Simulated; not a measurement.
**WSe2: from the listed structure to its properties**

The task, for WSe2: find the equilibrium cell.

Computed with an electronic-structure code (DFT r2SCAN+D3(BJ), scalar-relativistic, plane waves, PAW, unless a step's input says otherwise).

## (1) The structure to begin with

Symmetry: P6_3/mmc, No. 194, hexagonal system. Conventional cell: a = 3.290 Å, b = 3.290 Å, c = 12.970 Å, α = 90.00°, β = 90.00°, γ = 120.00°. W (site symmetry -6m2) is surrounded by 6 Se at 2.53 Å. Se (site symmetry 3m) has 3 W at 2.53 Å as nearest neighbours.

As a file:

```
CELL_PARAMETERS angstrom
3.29000 0.00000 0.00000
-1.64500 2.84922 0.00000
0.00000 0.00000 12.97000
ATOMIC_POSITIONS crystal
W 0.33333 0.66667 0.25000
W 0.66667 0.33333 0.75000
Se 0.33333 0.66667 0.62100
Se 0.66667 0.33333 0.12100
Se 0.33333 0.66667 0.87900
Se 0.66667 0.33333 0.37900
```

Source of the structure: the Crystallography Open Database.

(A quick probe on a coarse mesh, which set the mesh and smearing, is not shown.)

## (3) Full relaxation

Input file input.yaml:

```yaml
crystal:
  lattice:
    - [3.29, 0.0, 0.0]
    - [-1.645, 2.8492235785, 0.0]
    - [0.0, 0.0, 12.97]
  atoms:
    - { symbol: W, position: [0.3333333333, 0.6666666667, 0.25] }
    - { symbol: W, position: [0.6666666667, 0.3333333333, 0.75] }
    - { symbol: Se, position: [0.3333333333, 0.6666666667, 0.621] }
    - { symbol: Se, position: [0.6666666667, 0.3333333333, 0.121] }
    - { symbol: Se, position: [0.3333333333, 0.6666666667, 0.879] }
    - { symbol: Se, position: [0.6666666667, 0.3333333333, 0.379] }
basis:
  ecutwfc: 500
kpoints:
  mp_grid: { grid: [9, 9, 2] }
hamiltonian:
  xc: r2scan
  dispersion: d3bj
scf:
  occupations: { method: gaussian, width: 0.02 }
output:
  forces: true
  stress: true
  eigenvalues: true
relax:
  adjacent_minimum: "off"
  f_tol: 0.005
  max_steps: 80
  cell: { stress_tol: 0.05 }
```

Launch:

```console
$ dft run input.yaml --threads 4 --pin off --max-ram 10240MiB --backend cpu --events-out ev --progress --plain --runs-dir out
```

Q: Predict the outcome of this session. Wanted: relaxed cell; volume.

As calculated:

| quantity | value |
| --- | --- |
| relaxed cell | a = 3.297 Å, b = 3.297 Å, c = 13.081 Å, α = 90.00°, β = 90.00°, γ = 120.00° |
| space group (0.01 Å) | P6_3/mmc (No. 194) |
| volume | 20.53 Å³/atom |

In words: The relaxed volume is 1.3 % larger than at the start. A measured lattice constant a of WSe2 is 3.282 Å (quoted in “Random anion distribution in MSxSe2−x (M = Mo, W) crystals and nanosheets”, 2018, pmc:9078701); the calculated 3.297 Å misses it by +0.5 %. Against the measured lattice constant c of WSe2, 12.96 Å (quoted in “Random anion distribution in MSxSe2−x (M = Mo, W) crystals and nanosheets”, 2018, pmc:9078701), the calculated 13.081 Å is off by +0.9 %. 3 values of this kind are on record (12.95 to 12.977 Å); this one was drawn at random among those near their median, those with a stated uncertainty first. That is the cell relaxed with r2SCAN+D3(BJ), without thermal expansion or zero-point motion. Spin-orbit coupling is left out, which matters for the bands of W.

**Sources of the measured values.**

From “Random anion distribution in MSxSe2−x (M = Mo, W) crystals and nanosheets”, 2018, pmc:9078701, for a bulk crystal of WSe2: lattice constant a 3.282 ± 0.001 Å; lattice constant c 12.96 ± 0.01 Å.

Wall time of the runs with 6 atoms in the input: r2SCAN+D3(BJ) single point, 2.4 s; r2SCAN+D3(BJ) cell relaxation, 16 s. They ran on 4 threads of AMD EPYC 7R43 (Zen 3). This isn't a like-for-like benchmark. The hosts were shared with other jobs. The program was a development build.
